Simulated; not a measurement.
# BN₃H₆: one molecule under many settings, part 2 of 2

Gaussian basis; the settings change from run to run. The steps go on from the part before.

**7. wB97M-V/def2-mTZVPP**

File in.yaml:

```yaml
crystal:
  periodic: [false, false, false]
  atoms:
    - {symbol: N, position_ang: [-1.182686, 0.390432, -0.680636]}
    - {symbol: B, position_ang: [0.008482, -0.006062, -0.001727]}
    - {symbol: N, position_ang: [0.315096, -1.391284, 0.145257]}
    - {symbol: N, position_ang: [0.891803, 0.980479, 0.526266]}
    - {symbol: H, position_ang: [-1.744409, -0.254996, -1.203464]}
    - {symbol: H, position_ang: [-1.397616, 1.349514, -0.878716]}
    - {symbol: H, position_ang: [-0.328431, -2.118942, -0.102319]}
    - {symbol: H, position_ang: [1.110947, -1.721948, 0.657135]}
    - {symbol: H, position_ang: [0.723082, 1.965218, 0.446950]}
    - {symbol: H, position_ang: [1.686734, 0.756391, 1.094053]}
basis:
  gaussian: {orbitals: def2-mTZVPP}
hamiltonian: {xc: {name: wB97M-V}}
output: {forces: true}
```

Run with:

```console
dft run in.yaml --threads 2 --pin off --events-out ev --progress --plain --max-ram 32768MiB --backend cpu
```

Log (excerpt; [...] marks lines left out):

```text
Functional definition: wB97M-V
  name "wB97M-V"
  cite "Mardirossian & Head-Gordon, J. Chem. Phys. 144, 214110 (2016) doi:10.1063/1.4952647"
  cite "Becke, J. Chem. Phys. 107, 8554 (1997) doi:10.1063/1.475007"
  cite "Vydrov & Van Voorhis, J. Chem. Phys. 133, 244103 (2010) doi:10.1063/1.3521275"
  # Of w^i u^j: cxij and so on, Table III.
[...]
  gx(w, u) = 1 - cx + cx01*u + cx10*w
  gss(w, u) = css00 + css04*u^4 + css10*w + css20*w^2 + css43*w^4*u^3
  gos(w, u) = cos00 + cos10*w + (cos20 + cos21*u)*w^2 + (cos60 + cos61*u)*w^6
[...]
      + integral(e_c_pw_mod_opposite_spin*gos(b97_w_opposite, b97_u_opposite)) + vv10(b, c)
984 factors; their error is unknown
265 factors; integrals over basis functions are off by at most 1.0e-5 eV
[...]
Atom 0 at    -1.182686     0.390432    -0.680636 Å, force    -0.072293     0.013518    -0.002360 eV/Å
Atom 1 at     0.008482    -0.006062    -0.001727 Å, force     0.001667     0.001555     0.001337 eV/Å
Atom 2 at     0.315096    -1.391284     0.145257 Å, force     0.022080    -0.060978    -0.016719 eV/Å
Atom 3 at     0.891803     0.980479     0.526266 Å, force     0.046014     0.042677     0.011870 eV/Å
Atom 4 at    -1.744409    -0.254996    -1.203464 Å, force    -0.034670    -0.029594    -0.039328 eV/Å
Atom 5 at    -1.397616     1.349514    -0.878716 Å, force    -0.015329     0.054851    -0.023855 eV/Å
Atom 6 at    -0.328431    -2.118942    -0.102319 Å, force    -0.033675    -0.049867    -0.006009 eV/Å
Atom 7 at     1.110947    -1.721948     0.657135 Å, force     0.042480    -0.029143     0.034687 eV/Å
Atom 8 at     0.723082     1.965218     0.446950 Å, force    -0.005283     0.060952     0.004398 eV/Å
Atom 9 at     1.686734     0.756391     1.094053 Å, force     0.049010    -0.003971     0.035978 eV/Å
Dipole moment:     0.004025     0.005692     0.011754 e Å
```

Run time: 13 s. Hardware: 2 threads, shared host.

Largest force 0.074 eV/Å, dipole 0.07 D.

**8. SVWN5/cc-pVTZ-DK**

Edit in.yaml of step 7 so:

```diff
@@ -14,4 +14,3 @@
 basis:
-  gaussian: {orbitals: def2-mTZVPP}
-hamiltonian: {xc: {name: wB97M-V}}
-output: {forces: true}
+  gaussian: {orbitals: cc-pVTZ-DK}
+hamiltonian: {xc: {name: SVWN5}}
```

The command is unchanged.

Log:

```text
Functional definition: SVWN5
  name "SVWN5"
  cite "Dirac, Proc. Camb. Phil. Soc. 26, 376 (1930) doi:10.1017/S0305004100016108"
  cite "Slater, Phys. Rev. 81, 385 (1951) doi:10.1103/PhysRev.81.385"
  cite "Vosko, Wilk & Nusair, Can. J. Phys. 58, 1200 (1980) doi:10.1139/p80-159"
  exchange = slater_x
  correlation = vwn5_c
1107 factors; their error is unknown
mean field evaluation 1: about -5185.3175 eV, gradient 1.1e2 eV
mean field evaluation 2: about -5140.1374 eV, gradient 1.7e2 eV
mean field evaluation 4: about -5207.2970 eV, gradient 6.8e0 eV
mean field evaluation 8: about -5207.4051 eV, gradient 1.2e-1 eV
mean field evaluation 16: about -5207.3878 eV, gradient 8.2e-5 eV
mean field -5207.38778044 eV, -191.3679712370 hartree, gradient 8.2e-5 eV, S^2 0.000000; 0 other end points of the search recorded, 0 dependent functions left out
reference -5207.38781361 eV, -191.3679724558 hartree; 16, 16 occupied and 188, 188 virtual orbitals, 1107 factors
Total energy: -5207.38781361 eV, -191.3679724558 hartree
Relativity: scalar
```

Run time: 3 s. Hardware: 2 threads, shared host.

**9. r2SCAN0/ANO-RCC-VTZP**

This run has atoms shaken by 0.03 Å, relativity set to none, high accuracy.

File in.yaml:

```yaml
crystal:
  periodic: [false, false, false]
  atoms:
    - {symbol: N, position_ang: [-1.158191, 0.375345, -0.686639]}
    - {symbol: B, position_ang: [0.030154, 0.012423, -0.040785]}
    - {symbol: N, position_ang: [0.304820, -1.402967, 0.127866]}
    - {symbol: N, position_ang: [0.896187, 0.938432, 0.508201]}
    - {symbol: H, position_ang: [-1.733677, -0.244538, -1.164019]}
    - {symbol: H, position_ang: [-1.405843, 1.283708, -0.874497]}
    - {symbol: H, position_ang: [-0.250625, -2.158638, -0.079098]}
    - {symbol: H, position_ang: [1.150382, -1.708558, 0.692241]}
    - {symbol: H, position_ang: [0.732116, 1.975909, 0.503448]}
    - {symbol: H, position_ang: [1.711594, 0.744108, 1.077593]}
basis:
  gaussian: {orbitals: ANO-RCC-VTZP}
hamiltonian: {xc: {name: r2SCAN0}, pseudopotentials: {relativity: none}}
accuracy: high
```

Same command.

Log (excerpt; [...] marks lines left out):

```text
Functional definition: r2SCAN0
  name "r2SCAN0"
  cite "Bursch, Neugebauer, Ehlert & Grimme, J. Chem. Phys. 156, 134105 (2022) doi:10.1063/5.0086040"
  cite "Furness, Kaplan, Ning, Perdew & Sun, J. Phys. Chem. Lett. 11, 8208 (2020) doi:10.1021/acs.jpclett.0c02405"
  cite "Furness, Kaplan, Ning, Perdew & Sun, J. Phys. Chem. Lett. 11, 9248 (2020) doi:10.1021/acs.jpclett.0c03077"
  parent r2scan
[...]
3959 factors; integrals over basis functions are off by at most 3.2e-9 eV
[...]
mean field -5245.90551126 eV, -192.7834717364 hartree, gradient 6.2e-8 eV, S^2 0.000000; 0 other end points of the search recorded, 0 dependent functions left out
reference -5245.90551235 eV, -192.7834717765 hartree; 16, 16 occupied and 188, 188 virtual orbitals, 3959 factors
WARN: the results are in doubt because the basis set is contracted for relativity, which is off
Total energy: -5245.90551235 eV, -192.7834717765 hartree
In doubt: the basis set is contracted for relativity, which is off
```

It took 1.9 min on 2 threads, shared host; peak memory 1.4 GiB.

**10. PBE0/def2-mTZVP**

Options: charge -1, multiplicity 2, restricted open-shell orbitals, a grid of angular degree 47, high accuracy.

File in.yaml:

```yaml
crystal:
  periodic: [false, false, false]
  atoms:
    - {symbol: N, position_ang: [-1.182686, 0.390432, -0.680636]}
    - {symbol: B, position_ang: [0.008482, -0.006062, -0.001727]}
    - {symbol: N, position_ang: [0.315096, -1.391284, 0.145257]}
    - {symbol: N, position_ang: [0.891803, 0.980479, 0.526266]}
    - {symbol: H, position_ang: [-1.744409, -0.254996, -1.203464]}
    - {symbol: H, position_ang: [-1.397616, 1.349514, -0.878716]}
    - {symbol: H, position_ang: [-0.328431, -2.118942, -0.102319]}
    - {symbol: H, position_ang: [1.110947, -1.721948, 0.657135]}
    - {symbol: H, position_ang: [0.723082, 1.965218, 0.446950]}
    - {symbol: H, position_ang: [1.686734, 0.756391, 1.094053]}
basis:
  gaussian: {orbitals: def2-mTZVP, final_grid: {core_spheres: 20, valence_spheres: 16, degree: 47}}
total_charge: -1
magnetization: {spin_polarized: false, initial_magnetization: 1}
hamiltonian: {xc: {name: PBE0}}
accuracy: high
output: {forces: true}
```

Same command.

Log (excerpt; [...] marks lines left out):

```text
Functional definition: PBE0
  name "PBE0"
  cite "Adamo & Barone, J. Chem. Phys. 110, 6158 (1999) doi:10.1063/1.478522"
  cite "Perdew, Burke & Ernzerhof, Phys. Rev. Lett. 77, 3865 (1996) doi:10.1103/PhysRevLett.77.3865"
  parent pbe
[...]
1945 factors; integrals over basis functions are off by at most 3.7e-9 eV
[...]
mean field -5240.52477453 eV, -192.5857333089 hartree, gradient 4.0e-8 eV, S^2 0.750000; 2 other end points of the search recorded, 0 dependent functions left out
[...]
reference -5240.52477766 eV, -192.5857334237 hartree; 17, 16 occupied and 77, 78 virtual orbitals, 1945 factors
Total energy: -5240.52477766 eV, -192.5857334237 hartree
Atom 0 at    -1.182686     0.390432    -0.680636 Å, force     0.049984    -0.089832     0.299874 eV/Å
Atom 1 at     0.008482    -0.006062    -0.001727 Å, force     0.016970     0.019290     0.012256 eV/Å
Atom 2 at     0.315096    -1.391284     0.145257 Å, force     0.018178     0.215107    -0.185217 eV/Å
Atom 3 at     0.891803     0.980479     0.526266 Å, force    -0.108300    -0.183685    -0.180178 eV/Å
Atom 4 at    -1.744409    -0.254996    -1.203464 Å, force    -0.298250    -0.512526    -0.309897 eV/Å
Atom 5 at    -1.397616     1.349514    -0.878716 Å, force    -0.026647     0.682227    -0.092638 eV/Å
Atom 6 at    -0.328431    -2.118942    -0.102319 Å, force    -0.496244    -0.401103    -0.209381 eV/Å
Atom 7 at     1.110947    -1.721948     0.657135 Å, force     0.555433    -0.105180     0.397170 eV/Å
Atom 8 at     0.723082     1.965218     0.446950 Å, force    -0.222206     0.650159    -0.115208 eV/Å
Atom 9 at     1.686734     0.756391     1.094053 Å, force     0.511081    -0.274457     0.383219 eV/Å
Dipole moment:    -0.012652    -0.015226    -0.005354 e Å
```

Wall time 13 s (2 threads, shared host); peak memory 0.45 GiB.

Largest force 0.697 eV/Å.

**11. The runs in one table**

```
               level  charge  multiplicity               geometry  functions  energy (eV)     time
     BLYP/cc-pVTZ-DK       0             1                 shaken        204    -5243.101     26 s
      SPW92/def2-SVP       0             1                 shaken         86    -5185.204    4.3 s
      r2SCAN50/6-31G       0             1                 shaken         48    -5237.992    2.4 s
   revPBE0/def2-TZVP       0             3  relaxed, point charge        160    -5241.857     36 s
         wB97/STO-3G       0             3                 shaken         26    -5162.726      6 s
 wB97M-V/def2-mTZVPP       0             1                relaxed        121    -5247.327     13 s
    SVWN5/cc-pVTZ-DK       0             1                relaxed        204    -5207.388      3 s
r2SCAN0/ANO-RCC-VTZP       0             1                 shaken        204    -5245.906  1.9 min
     PBE0/def2-mTZVP      -1             2                relaxed         94    -5240.525     13 s
```

**12. What came out**

This closing draws on all 2 parts.

```
                                         quantity                          value
                                             runs                              9
                                         quickest          r2SCAN50/6-31G, 2.4 s
                                          slowest  r2SCAN0/ANO-RCC-VTZP, 1.9 min
spread of total energies, same state and geometry                        39.9 eV
```

r2SCAN0/ANO-RCC-VTZP took 48 times as long as r2SCAN50/6-31G. The jobs differ in tasks and options as well as level. The totals spread over 40 eV; they can't be compared across methods or bases. At the PBE0-D4/def2-TZVP geometry and in the same state, runs without warnings or point charges leave forces up to 0.07 eV/Å (wB97M-V/def2-mTZVPP), against 36.6 eV/Å where the atoms were moved.
